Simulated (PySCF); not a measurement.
**TeO (triplet) at other levels of theory**

What do other methods print for TeO (triplet)?

Method: method and basis as typed in the scripts; program: PySCF 2.14.0.

5 further runs of the same task are left out: 1 for a known fault of the program, 4 that didn't finish.

## Step 1: The starting structure

TeO (triplet): 2 atoms, charge 0, spin multiplicity 3.

Bond lengths: Te1–O2 1.920 Å.

## Step 2: The base run

input.py reads:

```python
from pyscf import gto, dft

mol = gto.M(
    atom='Te 0 0 0; O 0 0 1.92',
    basis='sbkjc',
    ecp={'Te': 'sbkjc', 'O': 'sbkjc'},
    charge=0,
    spin=2,
    symmetry=True,
    verbose=4,
)
mf = dft.ROKS(mol, xc='pbe')
mf.kernel()
mf.dip_moment()
print('orbital energies (hartree):', mf.mo_energy[..., max(0, mol.nelec[1]-3):mol.nelec[0]+3].round(4))
```

On the command line:

```sh
$ OMP_NUM_THREADS=1 python input.py
```

The log of the run:

```text
PySCF version 2.14.0

[INPUT] verbose = 4
[INPUT] num. atoms = 2
[INPUT] num. electrons = 12
[INPUT] charge = 0
[INPUT] spin (= nelec alpha-beta = 2S) = 2
[INPUT] symmetry True subgroup None
[INPUT] Mole.unit = angstrom
[INPUT] Symbol           X                Y                Z      unit          X                Y                Z       unit  Magmom
[INPUT]  1 Te     0.000000000000   0.000000000000   0.000000000000 AA    0.000000000000   0.000000000000   0.000000000000 Bohr   0.0
[INPUT]  2 O      0.000000000000   0.000000000000   1.920000000000 AA    0.000000000000   0.000000000000   3.628274159165 Bohr   0.0

nuclear repulsion = 9.92207270475
point group symmetry = Coov
symmetry origin: [0.         0.         0.48376989]
symmetry axis x: [1. 0. 0.]
symmetry axis y: [0. 1. 0.]
symmetry axis z: [0. 0. 1.]
num. orbitals of irrep A1 = 8
num. orbitals of irrep E1x = 4
num. orbitals of irrep E1y = 4
number of shells = 8
number of NR pGTOs = 36
number of NR cGTOs = 16
basis = sbkjc
ecp = {'Te': 'sbkjc', 'O': 'sbkjc'}

******** <class 'pyscf.dft.rks_symm.SymAdaptedROKS'> ********
method = SymAdaptedROKS
initial guess = minao
damping factor = 0
level_shift factor = 0
DIIS = <class 'pyscf.scf.diis.CDIIS'>
diis_start_cycle = 1
diis_space = 8
diis_damp = 0
SCF conv_tol = 1e-09
SCF conv_tol_grad = None
SCF max_cycles = 50
direct_scf = True
direct_scf_tol = 1e-13
num. doubly occ = 5  num. singly occ = 2
XC library pyscf.dft.libxc version 7.0.0
    S. Lehtola, C. Steigemann, M. J.T. Oliveira, and M. A.L. Marques.,  SoftwareX 7, 1–5 (2018)
XC functionals = pbe
    J. P. Perdew, K. Burke, and M. Ernzerhof.,  Phys. Rev. Lett. 77, 3865 (1996)
    J. P. Perdew, K. Burke, and M. Ernzerhof.,  Phys. Rev. Lett. 78, 1396 (1997)
    J. P. Perdew, K. Burke, and M. Ernzerhof.,  Phys. Rev. Lett. 77, 3865 (1996)
    J. P. Perdew, K. Burke, and M. Ernzerhof.,  Phys. Rev. Lett. 78, 1396 (1997)
radial grids:
    Treutler-Ahlrichs [JCP 102, 346 (1995); DOI:10.1063/1.469408] (M4) radial grids

becke partition: Becke, JCP 88, 2547 (1988); DOI:10.1063/1.454033
pruning grids: <function nwchem_prune>
grids dens level: 3
symmetrized grids: True
atomic radii adjust function: <function treutler_atomic_radii_adjust>
small_rho_cutoff = 0
Freeze 0 electrons in irreps []
    12 free electrons in irreps A1 E1x E1y
Set gradient conv threshold to 3.16228e-05
tot grids = 36040
init E= -23.0624880803674
HOMO (E1y) = 0.0309554460664233  LUMO (A1) = 0.0775631009657165
cycle= 1 E= -22.661025772377  delta_E= 0.401  |g|= 1.84  |ddm|=  2.4
HOMO (E1y) = -0.207710408472622  LUMO (A1) = -0.142000824328423
cycle= 2 E= -20.8039718079188  delta_E= 1.86  |g|= 2.58  |ddm|= 2.87
HOMO (E1y) = 0.136657246860591  LUMO (E1y) = -0.231380756216672
cycle= 3 E= -23.0888252656845  delta_E= -2.28  |g|= 0.798  |ddm|= 5.27
HOMO (E1y) = -0.317258421220418  LUMO (A1) = -0.200235047692522
cycle= 4 E= -23.8650648478991  delta_E= -0.776  |g|= 0.538  |ddm|= 4.66
HOMO (E1y) = -0.222839985167797  LUMO (A1) = -0.113252941320315
cycle= 5 E= -23.9250076132733  delta_E= -0.0599  |g|= 0.326  |ddm|= 0.244
HOMO (E1y) = -0.219912767937357  LUMO (A1) = -0.111259938263915
cycle= 6 E= -23.958730635126  delta_E= -0.0337  |g|= 0.084  |ddm|= 0.177
HOMO (E1y) = -0.198769431985674  LUMO (A1) = -0.0931949062520852
cycle= 7 E= -23.9608522878878  delta_E= -0.00212  |g|= 0.0386  |ddm|= 0.0821
HOMO (E1y) = -0.194824680109954  LUMO (A1) = -0.0897981657164874
cycle= 8 E= -23.9613862480819  delta_E= -0.000534  |g|= 0.00787  |ddm|= 0.0327
HOMO (E1y) = -0.193445563544362  LUMO (A1) = -0.0883330969223556
cycle= 9 E= -23.9613910089179  delta_E= -4.76e-06  |g|= 0.00783  |ddm|= 0.00843
HOMO (E1y) = -0.193542429546153  LUMO (A1) = -0.088388862507958
cycle= 10 E= -23.961411475735  delta_E= -2.05e-05  |g|= 0.00202  |ddm|= 0.0039
HOMO (E1y) = -0.193500469759212  LUMO (A1) = -0.0883670912673461
cycle= 11 E= -23.9614129241953  delta_E= -1.45e-06  |g|= 0.000365  |ddm|= 0.00173
HOMO (E1y) = -0.193507286663992  LUMO (A1) = -0.0883730441016869
cycle= 12 E= -23.9614129721406  delta_E= -4.79e-08  |g|= 7.06e-06  |ddm|= 0.000258
HOMO (E1y) = -0.193507549979485  LUMO (A1) = -0.0883730975802604
cycle= 13 E= -23.96141297216  delta_E= -1.94e-11  |g|= 1.15e-06  |ddm|= 6.42e-06
HOMO (E1y) = -0.193507721730181  LUMO (A1) = -0.0883732064545637
Extra cycle  E= -23.9614129721392  delta_E= 2.08e-11  |g|= 7.93e-06  |ddm|= 5.76e-06
converged SCF energy = -23.9614129721392
Dipole moment(X, Y, Z, Debye):  0.00000,  0.00000, -3.17269
orbital energies (hartree): [-0.3304 -0.3008 -0.3008 -0.1935 -0.1935 -0.0884  0.1491  0.1491]
```

It took 1.8 s on 1 thread of Arm Neoverse V1, shared host; peak memory 0.14 GiB.

Base result: E(SCF) = -23.961413 Eh, 13 cycles, μ = 3.17 D.

The bond length is a typed value, not an optimised one. The triplet is typed in the script; nothing here shows that it is the ground state.

## Step 3: RKS

Variant 1 changes SCF type: ROKS → RKS.

Edit input.py of step 2 so:

```diff
@@ -11,3 +11,3 @@
 )
-mf = dft.ROKS(mol, xc='pbe')
+mf = dft.RKS(mol, xc='pbe')
 mf.kernel()
```

On the command line:

```sh
$ OMP_NUM_THREADS=1 python input.py
```

The log of the run:

```text
[... 63 set-up lines left out, the same as in an earlier log ...]
init E= -23.0624880803674
HOMO (E1y) = 0.0309554460664233  LUMO (A1) = 0.0775631009657165
cycle= 1 E= -22.661025772377  delta_E= 0.401  |g|= 1.84  |ddm|=  2.4
HOMO (E1y) = -0.207710408472622  LUMO (A1) = -0.142000824328423
cycle= 2 E= -20.8039718079188  delta_E= 1.86  |g|= 2.58  |ddm|= 2.87
HOMO (E1y) = 0.136657246860591  LUMO (E1y) = -0.231380756216672
cycle= 3 E= -23.0888252656845  delta_E= -2.28  |g|= 0.798  |ddm|= 5.27
HOMO (E1y) = -0.317258421220418  LUMO (A1) = -0.200235047692522
cycle= 4 E= -23.8650648478991  delta_E= -0.776  |g|= 0.538  |ddm|= 4.66
HOMO (E1y) = -0.222839985167797  LUMO (A1) = -0.113252941320315
cycle= 5 E= -23.9250076132733  delta_E= -0.0599  |g|= 0.326  |ddm|= 0.244
HOMO (E1y) = -0.219912767937357  LUMO (A1) = -0.111259938263915
cycle= 6 E= -23.958730635126  delta_E= -0.0337  |g|= 0.084  |ddm|= 0.177
HOMO (E1y) = -0.198769431985674  LUMO (A1) = -0.0931949062520852
cycle= 7 E= -23.9608522878878  delta_E= -0.00212  |g|= 0.0386  |ddm|= 0.0821
HOMO (E1y) = -0.194824680109954  LUMO (A1) = -0.0897981657164874
cycle= 8 E= -23.9613862480819  delta_E= -0.000534  |g|= 0.00787  |ddm|= 0.0327
HOMO (E1y) = -0.193445563544362  LUMO (A1) = -0.0883330969223556
cycle= 9 E= -23.9613910089179  delta_E= -4.76e-06  |g|= 0.00783  |ddm|= 0.00843
HOMO (E1y) = -0.193542429546153  LUMO (A1) = -0.088388862507958
cycle= 10 E= -23.961411475735  delta_E= -2.05e-05  |g|= 0.00202  |ddm|= 0.0039
HOMO (E1y) = -0.193500469759212  LUMO (A1) = -0.0883670912673461
cycle= 11 E= -23.9614129241953  delta_E= -1.45e-06  |g|= 0.000365  |ddm|= 0.00173
HOMO (E1y) = -0.193507286663992  LUMO (A1) = -0.0883730441016869
cycle= 12 E= -23.9614129721406  delta_E= -4.79e-08  |g|= 7.06e-06  |ddm|= 0.000258
HOMO (E1y) = -0.193507549979485  LUMO (A1) = -0.0883730975802604
cycle= 13 E= -23.96141297216  delta_E= -1.94e-11  |g|= 1.15e-06  |ddm|= 6.42e-06
HOMO (E1y) = -0.193507721730181  LUMO (A1) = -0.0883732064545637
Extra cycle  E= -23.9614129721392  delta_E= 2.08e-11  |g|= 7.93e-06  |ddm|= 5.76e-06
converged SCF energy = -23.9614129721392
Dipole moment(X, Y, Z, Debye):  0.00000,  0.00000, -3.17269
orbital energies (hartree): [-0.3304 -0.3008 -0.3008 -0.1935 -0.1935 -0.0884  0.1491  0.1491]
```

Wall time 1.5 s (1 thread of Arm Neoverse V1, shared host).

Outcome: E(SCF) = -23.961413 Eh (no change), 13 cycles, μ = 3.17 D.

For an open shell PySCF turns the restricted class into the restricted open-shell one, so both scripts run the same method.

## Step 4: CASCI (ROHF)

Variant 2 changes step after the SCF: none → casci; SCF type: ROKS → ROHF; functional: pbe → none (Hartree–Fock); active space: none → 8 electrons in 6 orbitals.

Edit input.py of step 2 so:

```diff
@@ -1,2 +1,2 @@
-from pyscf import gto, dft
+from pyscf import gto, scf, mcscf
 
@@ -11,4 +11,7 @@
 )
-mf = dft.ROKS(mol, xc='pbe')
+mf = scf.ROHF(mol)
 mf.kernel()
+mc = mcscf.CASCI(mf, 6, 8)
+mc.kernel()
+mc.analyze()
 mf.dip_moment()
```

On the command line:

```sh
$ OMP_NUM_THREADS=1 python input.py
```

The log of the run:

```text
[... 28 set-up lines left out, the same as in an earlier log ...]
******** <class 'pyscf.scf.hf_symm.SymAdaptedROHF'> ********
method = SymAdaptedROHF
[... 16 set-up lines left out, the same as in an earlier log ...]
init E= -22.0217847576292
HOMO (E1y) = -0.0151330816574323  LUMO (A1) = 0.108649383715959
cycle= 1 E= -23.0161602754829  delta_E= -0.994  |g|= 1.07  |ddm|= 2.16
HOMO (E1y) = -0.326725707035369  LUMO (A1) = -0.0350260267785103
cycle= 2 E= -22.4531802753057  delta_E= 0.563  |g|= 1.75  |ddm|= 1.71
HOMO (E1y) = -0.285853044465717  LUMO (A1) = 0.0276333414048484
cycle= 3 E= -23.3954274065436  delta_E= -0.942  |g|= 0.394  |ddm|= 0.964
HOMO (E1y) = -0.223841135434048  LUMO (A1) = 0.0497187771366698
cycle= 4 E= -23.434685311539  delta_E= -0.0393  |g|= 0.141  |ddm|= 0.167
HOMO (E1y) = -0.203390999273915  LUMO (A1) = 0.0597117354084891
cycle= 5 E= -23.4404999480166  delta_E= -0.00581  |g|= 0.00648  |ddm|= 0.0917
HOMO (E1y) = -0.201123400633764  LUMO (A1) = 0.0607738029876717
cycle= 6 E= -23.4405157616751  delta_E= -1.58e-05  |g|= 0.00675  |ddm|= 0.00667
HOMO (E1y) = -0.200980400603035  LUMO (A1) = 0.0610528329112312
cycle= 7 E= -23.4405340388732  delta_E= -1.83e-05  |g|= 0.00625  |ddm|= 0.0067
HOMO (E1y) = -0.199831519653659  LUMO (A1) = 0.0631268727590455
cycle= 8 E= -23.4406243240083  delta_E= -9.03e-05  |g|= 0.00404  |ddm|= 0.0443
HOMO (E1y) = -0.198931837163463  LUMO (A1) = 0.0656618107911744
cycle= 9 E= -23.4406616166124  delta_E= -3.73e-05  |g|= 0.000765  |ddm|= 0.0557
HOMO (E1y) = -0.199249137966626  LUMO (A1) = 0.0654591987613253
cycle= 10 E= -23.4406623902967  delta_E= -7.74e-07  |g|= 0.00036  |ddm|= 0.00333
HOMO (E1y) = -0.199387025499748  LUMO (A1) = 0.0652859534571841
cycle= 11 E= -23.4406626977696  delta_E= -3.07e-07  |g|= 6.32e-05  |ddm|= 0.00339
HOMO (E1y) = -0.199419678413861  LUMO (A1) = 0.0652419870285512
cycle= 12 E= -23.4406627084324  delta_E= -1.07e-08  |g|= 6.69e-06  |ddm|= 0.000863
HOMO (E1y) = -0.199415706537075  LUMO (A1) = 0.0652464345232375
cycle= 13 E= -23.4406627085497  delta_E= -1.17e-10  |g|= 2.53e-07  |ddm|= 8.28e-05
HOMO (E1y) = -0.199415821411378  LUMO (A1) = 0.0652464394088321
Extra cycle  E= -23.4406627085497  delta_E= 3.55e-14  |g|= 4.71e-07  |ddm|= 5.29e-07
converged SCF energy = -23.4406627085497
Symmetries of active orbitals: E1x E1y A1 E1x E1y A1
Active space CI wfn symmetry = A2

******** <class 'pyscf.mcscf.casci_symm.SymAdaptedCASCI'> ********
CAS (5e+3e, 6o), ncore = 2, nvir = 8
natorb = False
canonicalization = True
sorting_mo_energy = False
******** <class 'pyscf.fci.direct_spin1_symm.FCISolver'> ********
max. cycles = 200
conv_tol = 1e-08
davidson only = False
linear dependence = 1e-12
level shift = 0.001
max iter space = 12
nroots = 1
pspace_size = 400
spin = None
Input CI wfn symmetry = A2
Density matrix diagonal elements [1.9189272  1.9189272  1.95147178 1.07976608 1.07976608 0.05114167]
CASCI converged
CASCI E = -23.4967819447576  E(CI) = -14.4967347658020  S^2 = 2.0000000
Natural occ [1.92430929 1.92430929 1.95578136 1.07438398 1.07438398 0.0468321 ]
Natural orbital (expansion on meta-Lowdin AOs) in CAS space
               #1        #2        #3        #4        #5
0 Te 5s         -0.00000  -0.00000   0.18677  -0.00000  -0.00000
0 Te 6s          0.00000   0.00000   0.09521   0.00000   0.00000
0 Te 5px         0.60274  -0.00000   0.00000   0.77912   0.00000
0 Te 5py         0.00000   0.60274  -0.00000  -0.00000   0.77912
0 Te 5pz        -0.00000  -0.00000  -0.60954  -0.00000   0.00000
0 Te 6px         0.10924   0.00000  -0.00000   0.13244  -0.00000
0 Te 6py        -0.00000   0.10924   0.00000   0.00000   0.13244
0 Te 6pz         0.00000   0.00000   0.04363   0.00000  -0.00000
1 O 2s          -0.00000   0.00000   0.20096  -0.00000   0.00000
1 O 3s           0.00000   0.00000   0.10153   0.00000  -0.00000
1 O 2px          0.74817   0.00000   0.00000  -0.57354   0.00000
1 O 2py         -0.00000   0.74817   0.00000  -0.00000  -0.57354
1 O 2pz          0.00000  -0.00000   0.70489   0.00000  -0.00000
1 O 3px          0.25497  -0.00000  -0.00000  -0.21561  -0.00000
1 O 3py          0.00000   0.25497  -0.00000   0.00000  -0.21561
1 O 3pz         -0.00000  -0.00000   0.18721  -0.00000   0.00000
               #6
0 Te 5s          0.15250
0 Te 6s          0.08999
0 Te 5px        -0.00000
0 Te 5py         0.00000
0 Te 5pz         0.59674
0 Te 6px        -0.00000
0 Te 6py         0.00000
0 Te 6pz         0.56996
1 O 2s          -0.19714
1 O 3s          -0.07595
1 O 2px          0.00000
1 O 2py         -0.00000
1 O 2pz          0.43244
1 O 3px         -0.00000
1 O 3py          0.00000
1 O 3pz          0.23675
<mo_coeff-mcscf|mo_coeff-hf>  1      1        0.99948060
<mo_coeff-mcscf|mo_coeff-hf>  2      2        0.99948060
<mo_coeff-mcscf|mo_coeff-hf>  3      3        1.00000000
<mo_coeff-mcscf|mo_coeff-hf>  4      4        1.00000000
<mo_coeff-mcscf|mo_coeff-hf>  5      5        1.00000000
<mo_coeff-mcscf|mo_coeff-hf>  6      6        1.00000000
<mo_coeff-mcscf|mo_coeff-hf>  7      7        1.00000000
<mo_coeff-mcscf|mo_coeff-hf>  8      8        1.00000000
<mo_coeff-mcscf|mo_coeff-hf>  9      9        0.99998526
<mo_coeff-mcscf|mo_coeff-hf>  10     10       0.99998526
<mo_coeff-mcscf|mo_coeff-hf>  11     11       0.99942239
<mo_coeff-mcscf|mo_coeff-hf>  12     12       0.99938664
<mo_coeff-mcscf|mo_coeff-hf>  13     13       0.99998526
<mo_coeff-mcscf|mo_coeff-hf>  14     14       0.99998526
<mo_coeff-mcscf|mo_coeff-hf>  15     15       0.99992410
<mo_coeff-mcscf|mo_coeff-hf>  16     16       0.99991736
** Largest CI components **
  [alpha occ-orbitals] [beta occ-orbitals]            CI coefficient
  [0 1 2 3 4]          [0 1 2]                        -0.941474204590
  [0 1 2 3 4]          [1 2 3]                        -0.102703631280
  [0 1 2 3 4]          [0 2 4]                         0.102703631280
  [0 1 2 3 4]          [2 3 4]                         0.216920187745
 ** Mulliken pop on meta-lowdin orthogonal AOs  **
 ** Mulliken pop  **
pop of  0 Te 5s           1.91591
pop of  0 Te 6s           0.02586
pop of  0 Te 5px          1.35128
pop of  0 Te 5py          1.35128
pop of  0 Te 5pz          0.93354
pop of  0 Te 6px          0.04181
pop of  0 Te 6py          0.04181
pop of  0 Te 6pz          0.02309
pop of  1 O 2s            1.84507
pop of  1 O 3s            0.06171
pop of  1 O 2px           1.43056
pop of  1 O 2py           1.43056
pop of  1 O 2pz           1.11944
pop of  1 O 3px           0.17504
pop of  1 O 3py           0.17504
pop of  1 O 3pz           0.07800
 ** Mulliken atomic charges  **
charge of    0Te =      0.31542
charge of    1O =     -0.31542
Mulliken spin population analysis on meta-Lowdin AOs:
 ** Mulliken pop on meta-lowdin orthogonal AOs  **
 ** Mulliken pop  **
pop of  0 Te 5s          -0.00004
pop of  0 Te 6s          -0.00000
pop of  0 Te 5px          0.58812
pop of  0 Te 5py          0.58812
pop of  0 Te 5pz          0.00051
pop of  0 Te 6px          0.01710
pop of  0 Te 6py          0.01710
pop of  0 Te 6pz          0.00105
pop of  1 O 2s            0.00006
pop of  1 O 3s           -0.00000
pop of  1 O 2px           0.34652
pop of  1 O 2py           0.34652
pop of  1 O 2pz          -0.00095
pop of  1 O 3px           0.04791
pop of  1 O 3py           0.04791
pop of  1 O 3pz           0.00005
 ** Mulliken atomic charges  **
charge of    0Te =      4.78803
charge of    1O =      5.21197
spop of 0 Te 5s        -0.00004
spop of 0 Te 6s        -0.00000
spop of 0 Te 5px        0.58812
spop of 0 Te 5py        0.58812
spop of 0 Te 5pz        0.00051
spop of 0 Te 6px        0.01710
spop of 0 Te 6py        0.01710
spop of 0 Te 6pz        0.00105
spop of 1 O 2s          0.00006
spop of 1 O 3s         -0.00000
spop of 1 O 2px         0.34652
spop of 1 O 2py         0.34652
spop of 1 O 2pz        -0.00095
spop of 1 O 3px         0.04791
spop of 1 O 3py         0.04791
spop of 1 O 3pz         0.00005
Mulliken atomic spins:
spin of  0Te =      1.21197
spin of  1O =      0.78803
Dipole moment(X, Y, Z, Debye):  0.00000,  0.00000, -4.99747
orbital energies (hartree): [-0.466  -0.466  -0.4621 -0.1994 -0.1994  0.0652  0.2658  0.2658]
```

Run time: 1 s. Hardware: 1 thread of Arm Neoverse V1, shared host.

Outcome: E(SCF) = -23.440663 Eh, 13 cycles, E(CAS) − E(SCF) = -0.05612 Eh, μ = 5.00 D (of the SCF density).

Natural occupations of the active orbitals: 1.92, 1.92, 1.96, 1.07, 1.07, 0.05. All lie within 0.1 of a whole number.

## Step 5: Bp86

Variant 3 changes functional: pbe → bp86.

Edit input.py of step 2 so:

```diff
@@ -11,3 +11,3 @@
 )
-mf = dft.ROKS(mol, xc='pbe')
+mf = dft.ROKS(mol, xc='bp86')
 mf.kernel()
```

On the command line:

```sh
$ OMP_NUM_THREADS=1 python input.py
```

The log of the run:

```text
[... 45 set-up lines left out, the same as in an earlier log ...]
XC functionals = bp86
    A. D. Becke.,  Phys. Rev. A 38, 3098 (1988)
    J. P. Perdew.,  Phys. Rev. B 33, 8822 (1986)
[... 13 set-up lines left out, the same as in an earlier log ...]
init E= -23.1236340651161
HOMO (E1y) = 0.0323634855668481  LUMO (A1) = 0.0790870318940811
cycle= 1 E= -22.7470798669733  delta_E= 0.377  |g|= 1.81  |ddm|= 2.37
HOMO (E1y) = -0.203579662174816  LUMO (A1) = -0.136897574819122
cycle= 2 E= -20.8658821415406  delta_E= 1.88  |g|= 2.58  |ddm|= 2.85
HOMO (E1y) = 0.133883185942011  LUMO (E1y) = -0.234135919175316
cycle= 3 E= -23.223577451827  delta_E= -2.36  |g|= 0.526  |ddm|= 5.24
HOMO (E1y) = -0.359017838717437  LUMO (A1) = -0.239524503581688
cycle= 4 E= -23.9744848728702  delta_E= -0.751  |g|= 0.344  |ddm|=  4.6
HOMO (E1y) = -0.222632497315156  LUMO (A1) = -0.113188640838864
cycle= 5 E= -23.9524682995055  delta_E= 0.022  |g|= 0.428  |ddm|= 0.419
HOMO (E1y) = -0.234732028263995  LUMO (A1) = -0.122938054792942
cycle= 6 E= -24.0015687289618  delta_E= -0.0491  |g|= 0.211  |ddm|= 0.182
HOMO (E1y) = -0.205695019564368  LUMO (A1) = -0.0979342132569636
cycle= 7 E= -24.016218105698  delta_E= -0.0146  |g|= 0.0226  |ddm|= 0.139
HOMO (E1y) = -0.198678438093987  LUMO (A1) = -0.0916398436885946
cycle= 8 E= -24.0163136706759  delta_E= -9.56e-05  |g|= 0.0203  |ddm|= 0.0349
HOMO (E1y) = -0.196868060595702  LUMO (A1) = -0.0897515366192871
cycle= 9 E= -24.0164236063147  delta_E= -0.00011  |g|= 0.0108  |ddm|= 0.0121
HOMO (E1y) = -0.197374598902085  LUMO (A1) = -0.0902344682440634
cycle= 10 E= -24.0164645312023  delta_E= -4.09e-05  |g|= 0.00158  |ddm|= 0.00822
HOMO (E1y) = -0.197347164457  LUMO (A1) = -0.0902197249762395
cycle= 11 E= -24.0164654260143  delta_E= -8.95e-07  |g|= 0.000143  |ddm|= 0.000979
HOMO (E1y) = -0.197348888923642  LUMO (A1) = -0.0902213013869904
cycle= 12 E= -24.01646543327  delta_E= -7.26e-09  |g|= 3.65e-07  |ddm|= 9.97e-05
HOMO (E1y) = -0.19734890304947  LUMO (A1) = -0.0902212672219724
cycle= 13 E= -24.01646543327  delta_E= -4.97e-14  |g|= 5.27e-07  |ddm|= 7.57e-07
HOMO (E1y) = -0.197348986369684  LUMO (A1) = -0.0902213203997703
Extra cycle  E= -24.0164654332656  delta_E= 4.41e-12  |g|= 3.64e-06  |ddm|= 2.64e-06
converged SCF energy = -24.0164654332656
Dipole moment(X, Y, Z, Debye):  0.00000,  0.00000, -3.20114
orbital energies (hartree): [-0.3339 -0.3046 -0.3046 -0.1973 -0.1973 -0.0902  0.1505  0.1505]
```

Run time: 1.5 s. Hardware: 1 thread of Arm Neoverse V1, shared host.

Result: E(SCF) = -24.016465 Eh, 13 cycles, μ = 3.20 D.

(Part 1 of 2 ends here.)
